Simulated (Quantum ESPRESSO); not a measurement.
**NbRh in Quantum ESPRESSO: the effect of strain**

The system is NbRh.

```xyz
2
Lattice="2.7283 0.0000 0.0000 0.0000 2.8420 0.0000 0.0000 0.0000 3.8090" Properties=species:S:1:pos:R:3 pbc="T T T"
Rh    1.3642    1.4210    1.9045
Nb    0.0000    0.0000    0.0000
```

Alike in all runs:

```yaml
Program: Quantum ESPRESSO 7.5
Task: relaxation of the atoms
Functional: PBEsol
Potentials_or_basis: GBRV 1.5 PBEsol
Cutoff: 612 eV
Density_cutoff: 4898 eV
k_mesh: 9 × 9 × 7
Occupations: fermi-dirac, width 0.05 eV
Spin: no spin polarisation
Kind_of_strain: uniaxial_x
Mixing_beta: 0.5
Most_SCF_iterations: 120
SCF_threshold: 4e-10 Ry
Most_ionic_steps: 40
Forc_conv_thr: 0.0004 Ry/bohr
Etot_conv_thr: 1e-05 Ry
```

Each run relaxes the cell or the atoms first.

| strain | pressure (GPa) |
| --- | --- |
| -0.04 | 9.4 |
| -0.02 | 3.7 |
| -0.01 | 1.1 |
| 0 | -1.3 |
| 0.01 | -3.5 |
| 0.02 | -5.6 |
| 0.04 | ? |

Q: What does the run with strain 0.04 give?

A: Pressure -9.3 GPa.

Worked out: A parabola through the other rows of the pressure, of slope -162 GPa per unit of strain there, extrapolates to -9.2 GPa, against the run's -9.3.

Caveats: the relaxation stopped at its first step, so nothing moved.

Run times: 7 timed runs behind this (PBEsol relaxation; inputs of 2 atoms) needed 9.6 to 15 s of wall time each (median 14 s), on 2 MPI ranks of Arm Neoverse V2. Launch command: `OMP_NUM_THREADS=1 mpirun -n 2 pw.x -nk 2 -in pw.in > pw.out`. The hosts were shared with other jobs.
